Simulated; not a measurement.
# CH₅B₂NO: single points with varied inputs

Aim: run CH₅B₂NO under a spread of inputs, and see what each costs and gives.

Program: an electronic-structure code, Gaussian basis. Level of theory: the settings change from run to run. These are calculated values, not measurements.

### 1 The molecule

The structure was relaxed beforehand with PBE0-D4 in a triple-zeta def2 set.

10 atoms, charge 0, spin multiplicity 1.

Atoms are counted from 1 here; the program's logs count them from 0.

Bond lengths: B1–C2 1.531 Å, B1–H6 1.196 Å, B1–H7 1.193 Å, C2–N3 1.255 Å, C2–H8 1.089 Å, N3–B4 1.411 Å, B4–O5 1.362 Å, B4–H9 1.199 Å, O5–H10 0.958 Å. Angles: C2–B1–H6 117.6°, C2–B1–H7 119.5°, H6–B1–H7 122.9°, B1–C2–N3 86.5°, B1–C2–H8 149.2°, N3–C2–H8 124.3°, C2–N3–B4 153.1°, N3–B4–O5 119.4°, N3–B4–H9 117.4°, O5–B4–H9 123.0°, B4–O5–H10 112.1°.

### 2 RPBE/6-31G

Set apart from the defaults: charge +1, multiplicity 2, a point charge of 2.00 e beside it, D3(BJ) dispersion.

The input, in.yaml:

```yaml
crystal:
  periodic: [false, false, false]
  atoms:
    - {symbol: B, position_ang: [-0.222885, -0.774277, 1.224255]}
    - {symbol: C, position_ang: [1.046971, 0.081104, 1.235308]}
    - {symbol: N, position_ang: [0.700963, 0.471939, 0.093662]}
    - {symbol: B, position_ang: [-0.214589, 0.582758, -0.973581]}
    - {symbol: O, position_ang: [-0.001536, -0.132063, -2.113110]}
    - {symbol: H, position_ang: [-1.224913, -0.283204, 1.655163]}
    - {symbol: H, position_ang: [-0.184603, -1.876868, 0.770750]}
    - {symbol: H, position_ang: [1.934229, 0.431275, 1.760610]}
    - {symbol: H, position_ang: [-1.097155, 1.386379, -0.862003]}
    - {symbol: H, position_ang: [-0.653383, 0.061857, -2.788052]}
basis:
  gaussian: {orbitals: 6-31G, point_charges: [{charge: 2.00, position_ang: [4.707, 0.756, -0.281]}]}
total_charge: 1
magnetization: {spin_polarized: true, initial_magnetization: 1}
hamiltonian: {xc: {name: RPBE}, dispersion: d3bj}
```

On the command line:

```console
$ dft run in.yaml --threads 2 --pin off --events-out ev --progress --plain --max-ram 4352MiB
```

Standard output:

```text
Functional definition: RPBE
  name "RPBE"
  cite "Hammer, Hansen & Nørskov, Phys. Rev. B 59, 7413 (1999) doi:10.1103/PhysRevB.59.7413"
  cite "Perdew, Burke & Ernzerhof, Phys. Rev. Lett. 77, 3865 (1996) doi:10.1103/PhysRevLett.77.3865"
  parameter kappa = 0.804
  parameter beta = 0.06672455060314922
  exchange = rpbe_x(kappa = kappa, mu = beta*pi^2/3)
  correlation = pbe_c(beta = beta)
746 factors; integrals over basis functions are off by at most 2.1e-4 eV
mean field evaluation 1: about -5969.9833 eV, gradient 6.8e1 eV
mean field evaluation 2: about -5785.2831 eV, gradient 1.6e2 eV
mean field evaluation 4: about -5985.3824 eV, gradient 3.2e1 eV
mean field evaluation 8: about -5991.5413 eV, gradient 9.1e-1 eV
mean field evaluation 16: about -5991.5264 eV, gradient 1.3e-3 eV
mean field evaluation 32: about -5991.4547 eV, gradient 2.5e0 eV
mean field -5991.52637772 eV, -220.1845331788 hartree, gradient 1.5e-5 eV, S^2 0.754777; 4 other end points of the search recorded, 0 dependent functions left out
reference -5991.52640140 eV, -220.1845340490 hartree; 18, 17 occupied and 37, 38 virtual orbitals, 746 factors
Total energy: -5992.45808232 eV, -220.2187726914 hartree
```

Wall time 1.9 s (2 threads of Arm Neoverse V2, shared host).

⟨S²⟩ 0.755.

### 3 B2GP-PLYP/def2-mTZVPP

in.yaml, as its differences from that of step 2:

```diff
@@ -14,5 +14,4 @@
 basis:
-  gaussian: {orbitals: 6-31G, point_charges: [{charge: 2.00, position_ang: [4.707, 0.756, -0.281]}]}
-total_charge: 1
-magnetization: {spin_polarized: true, initial_magnetization: 1}
-hamiltonian: {xc: {name: RPBE}, dispersion: d3bj}
+  gaussian: {orbitals: def2-mTZVPP}
+hamiltonian: {xc: {name: B2GP-PLYP}}
+output: {forces: true}
```

Launched as before.

Standard output, shortened:

```text
Functional definition: B2GP-PLYP
  name "B2GP-PLYP"
  cite "Karton, Tarnopolsky, Lamère, Schatz & Martin, J. Phys. Chem. A 112, 12868 (2008) doi:10.1021/jp801805p"
  cite "Becke, Phys. Rev. A 38, 3098 (1988) doi:10.1103/PhysRevA.38.3098"
  cite "Lee, Yang & Parr, Phys. Rev. B 37, 785 (1988) doi:10.1103/PhysRevB.37.785"
[...]
1196 factors; integrals over basis functions are off by at most 1.2e-3 eV
[...]
mean field -5995.42146086 eV, -220.3276748438 hartree, gradient 8.8e-6 eV, S^2 0.000000; 0 other end points of the search recorded, 0 dependent functions left out
5 core orbitals not correlated: weight in the atoms' cores, before any rotation towards them, 1.000 or more for the frozen orbitals, at most 0.000 for the correlated occupied ones
reference -5995.42158717 eV, -220.3276794857 hartree; 13, 13 occupied and 112, 112 virtual orbitals, 1196 factors
[...]
Atom 0 at    -0.222885    -0.774277     1.224255 Å, force    -0.207703    -0.267662     0.242580 eV/Å
Atom 1 at     1.046971     0.081104     1.235308 Å, force     0.212727    -0.113596     0.485837 eV/Å
Atom 2 at     0.700963     0.471939     0.093662 Å, force     0.090458     0.257001    -0.457010 eV/Å
Atom 3 at    -0.214589     0.582758    -0.973581 Å, force    -0.298598     0.305785     0.002603 eV/Å
Atom 4 at    -0.001536    -0.132063    -2.113110 Å, force     0.049752    -0.066818    -0.050512 eV/Å
Atom 5 at    -1.224913    -0.283204     1.655163 Å, force     0.178715    -0.103112    -0.106084 eV/Å
Atom 6 at    -0.184603    -1.876868     0.770750 Å, force    -0.021459     0.215471     0.071361 eV/Å
Atom 7 at     1.934229     0.431275     1.760610 Å, force    -0.149282    -0.062157    -0.096734 eV/Å
Atom 8 at    -1.097155     1.386379    -0.862003 Å, force     0.170410    -0.159448    -0.041204 eV/Å
Atom 9 at    -0.653383     0.061857    -2.788052 Å, force    -0.025020    -0.005465    -0.050837 eV/Å
Dipole moment:     0.032706     0.208982    -0.012932 e Å
```

Wall time 8.5 s (2 threads of Arm Neoverse V2, shared host); peak memory 0.46 GiB.

Largest force 0.542 eV/Å, dipole 1.02 D.

### 4 SPW92/cc-pVDZ

Set apart from the defaults: finite nuclei, a point charge of 0.50 e beside it.

in.yaml, as its differences from that of step 3:

```diff
@@ -14,4 +14,4 @@
 basis:
-  gaussian: {orbitals: def2-mTZVPP}
-hamiltonian: {xc: {name: B2GP-PLYP}}
+  gaussian: {orbitals: cc-pVDZ, nuclear_model: gaussian, point_charges: [{charge: 0.50, position_ang: [6.046, -0.557, -0.984]}]}
+hamiltonian: {xc: {name: SPW92}}
 output: {forces: true}
```

Launched as before.

Standard output, shortened:

```text
Functional definition: SPW92
  name "SPW92"
  cite "Dirac, Proc. Camb. Phil. Soc. 26, 376 (1930) doi:10.1017/S0305004100016108"
  cite "Slater, Phys. Rev. 81, 385 (1951) doi:10.1103/PhysRev.81.385"
  cite "Perdew & Wang, Phys. Rev. B 45, 13244 (1992) doi:10.1103/PhysRevB.45.13244"
[...]
1111 factors; their error is unknown
[...]
mean field -5955.90578315 eV, -218.8755004730 hartree, gradient 2.4e-5 eV, S^2 0.000000; 0 other end points of the search recorded, 0 dependent functions left out
[...]
reference -5955.90581619 eV, -218.8755016869 hartree; 18, 18 occupied and 77, 77 virtual orbitals, 1111 factors
Total energy: -5955.90581619 eV, -218.8755016869 hartree
Atom 0 at    -0.222885    -0.774277     1.224255 Å, force     0.338718     0.269223    -0.053098 eV/Å
Atom 1 at     1.046971     0.081104     1.235308 Å, force    -0.256668    -0.452896     0.511911 eV/Å
Atom 2 at     0.700963     0.471939     0.093662 Å, force    -0.200884     0.212030    -0.852850 eV/Å
Atom 3 at    -0.214589     0.582758    -0.973581 Å, force     0.155059    -0.344086    -0.153400 eV/Å
Atom 4 at    -0.001536    -0.132063    -2.113110 Å, force     0.762384    -0.214900     0.646141 eV/Å
Atom 5 at    -1.224913    -0.283204     1.655163 Å, force    -0.420073     0.244222     0.187296 eV/Å
Atom 6 at    -0.184603    -1.876868     0.770750 Å, force     0.042150    -0.504646    -0.215639 eV/Å
Atom 7 at     1.934229     0.431275     1.760610 Å, force     0.560967     0.240033     0.387037 eV/Å
Atom 8 at    -1.097155     1.386379    -0.862003 Å, force    -0.344994     0.365228     0.127502 eV/Å
Atom 9 at    -0.653383     0.061857    -2.788052 Å, force    -0.627312     0.192226    -0.572073 eV/Å
Dipole moment:    -0.021039     0.218409    -0.132106 e Å
```

Wall time 0.85 s (2 threads of Arm Neoverse V2, shared host).

Largest force 1.022 eV/Å, dipole 1.23 D.

### 5 r2SCAN/aug-cc-pVDZ

This run has a point charge of 0.50 e beside it, the search for lower states set to light.

in.yaml, as its differences from that of step 4:

```diff
@@ -14,4 +14,5 @@
 basis:
-  gaussian: {orbitals: cc-pVDZ, nuclear_model: gaussian, point_charges: [{charge: 0.50, position_ang: [6.046, -0.557, -0.984]}]}
-hamiltonian: {xc: {name: SPW92}}
+  gaussian: {orbitals: aug-cc-pVDZ, point_charges: [{charge: 0.50, position_ang: [6.030, 0.130, -0.694]}]}
+hamiltonian: {xc: {name: r2SCAN}}
+scf: {lower_state_search: light}
 output: {forces: true}
```

Launched as before.

Standard output, shortened:

```text
Functional definition: r2SCAN
  name "r2SCAN"
  cite "Furness, Kaplan, Ning, Perdew & Sun, J. Phys. Chem. Lett. 11, 8208 (2020) doi:10.1021/acs.jpclett.0c02405"
  cite "Furness, Kaplan, Ning, Perdew & Sun, J. Phys. Chem. Lett. 11, 9248 (2020) doi:10.1021/acs.jpclett.0c03077"
  parent r2scan
[...]
1343 factors; their error is unknown
[...]
mean field -6005.70312713 eV, -220.7055191103 hartree, gradient 3.1e-5 eV, S^2 0.000000; 0 other end points of the search recorded, 0 dependent functions left out
[...]
reference -6005.70316194 eV, -220.7055203895 hartree; 18, 18 occupied and 142, 142 virtual orbitals, 1343 factors
Total energy: -6005.70316194 eV, -220.7055203895 hartree
Atom 0 at    -0.222885    -0.774277     1.224255 Å, force    -0.079952    -0.170053     0.216578 eV/Å
Atom 1 at     1.046971     0.081104     1.235308 Å, force     0.041254    -0.388779     0.796780 eV/Å
Atom 2 at     0.700963     0.471939     0.093662 Å, force     0.167974     0.486226    -0.942837 eV/Å
Atom 3 at    -0.214589     0.582758    -0.973581 Å, force    -0.281817     0.210359     0.154506 eV/Å
Atom 4 at    -0.001536    -0.132063    -2.113110 Å, force     0.319344    -0.303597    -0.196488 eV/Å
Atom 5 at    -1.224913    -0.283204     1.655163 Å, force    -0.136266     0.089524     0.044899 eV/Å
Atom 6 at    -0.184603    -1.876868     0.770750 Å, force     0.018858    -0.169797    -0.087046 eV/Å
Atom 7 at     1.934229     0.431275     1.760610 Å, force     0.228281     0.116517     0.169672 eV/Å
Atom 8 at    -1.097155     1.386379    -0.862003 Å, force    -0.082978     0.085676     0.020178 eV/Å
Atom 9 at    -0.653383     0.061857    -2.788052 Å, force    -0.186349     0.049797    -0.158541 eV/Å
Dipole moment:    -0.047545     0.198923    -0.033116 e Å
```

It took 5.5 s on 2 threads of Arm Neoverse V2, shared host.

Largest force 1.074 eV/Å, dipole 1.00 D.

### 6 wB97/cc-pVTZ

Set apart from the defaults: charge +1, multiplicity 2.

in.yaml, as its differences from that of step 5:

```diff
@@ -14,5 +14,6 @@
 basis:
-  gaussian: {orbitals: aug-cc-pVDZ, point_charges: [{charge: 0.50, position_ang: [6.030, 0.130, -0.694]}]}
-hamiltonian: {xc: {name: r2SCAN}}
-scf: {lower_state_search: light}
+  gaussian: {orbitals: cc-pVTZ}
+total_charge: 1
+magnetization: {spin_polarized: true, initial_magnetization: 1}
+hamiltonian: {xc: {name: wB97}}
 output: {forces: true}
```

The command is unchanged.

Standard output, shortened:

```text
Functional definition: wB97
  name "wB97"
  cite "Chai & Head-Gordon, J. Chem. Phys. 128, 084106 (2008) doi:10.1063/1.2834918"
  cite "Becke, J. Chem. Phys. 107, 8554 (1997) doi:10.1063/1.475007"
[...]
  # The coefficients of nought are those of the uniform gas.
[...]
      + integral(e_c_pw_opposite_spin*poly(b97_u_opposite, 1, cos1, cos2, cos3, cos4))
1230 factors; their error is unknown
386 factors; integrals over basis functions are off by at most 2.4e-5 eV
[...]
mean field -5999.63056767 eV, -220.4823566663 hartree, gradient 5.6e-5 eV, S^2 0.763381; 2 other end points of the search recorded, 0 dependent functions left out
[...]
reference -5999.63055717 eV, -220.4823562805 hartree; 18, 17 occupied and 202, 203 virtual orbitals, 1230 factors
Total energy: -5999.63055717 eV, -220.4823562805 hartree
Atom 0 at    -0.222885    -0.774277     1.224255 Å, force    -2.399397    -2.228987     1.295243 eV/Å
Atom 1 at     1.046971     0.081104     1.235308 Å, force     0.730449     2.204850    -3.083636 eV/Å
Atom 2 at     0.700963     0.471939     0.093662 Å, force     2.885377    -0.786748     3.615400 eV/Å
Atom 3 at    -0.214589     0.582758    -0.973581 Å, force    -1.968775     0.702303    -3.840977 eV/Å
Atom 4 at    -0.001536    -0.132063    -2.113110 Å, force     0.339808     0.501973     1.684197 eV/Å
Atom 5 at    -1.224913    -0.283204     1.655163 Å, force     0.261700     0.031674    -0.114447 eV/Å
Atom 6 at    -0.184603    -1.876868     0.770750 Å, force     0.198799     0.207531     0.115663 eV/Å
Atom 7 at     1.934229     0.431275     1.760610 Å, force     0.109262    -0.293301     0.458789 eV/Å
Atom 8 at    -1.097155     1.386379    -0.862003 Å, force     0.093168    -0.271748     0.224681 eV/Å
Atom 9 at    -0.653383     0.061857    -2.788052 Å, force    -0.250393    -0.067547    -0.354915 eV/Å
Dipole moment:     0.134209     0.190289     0.481470 e Å
```

It took 23 s on 2 threads of Arm Neoverse V2, shared host; peak memory 0.51 GiB.

Largest force 4.692 eV/Å, ⟨S²⟩ 0.763.

[end of part 1 of 2]
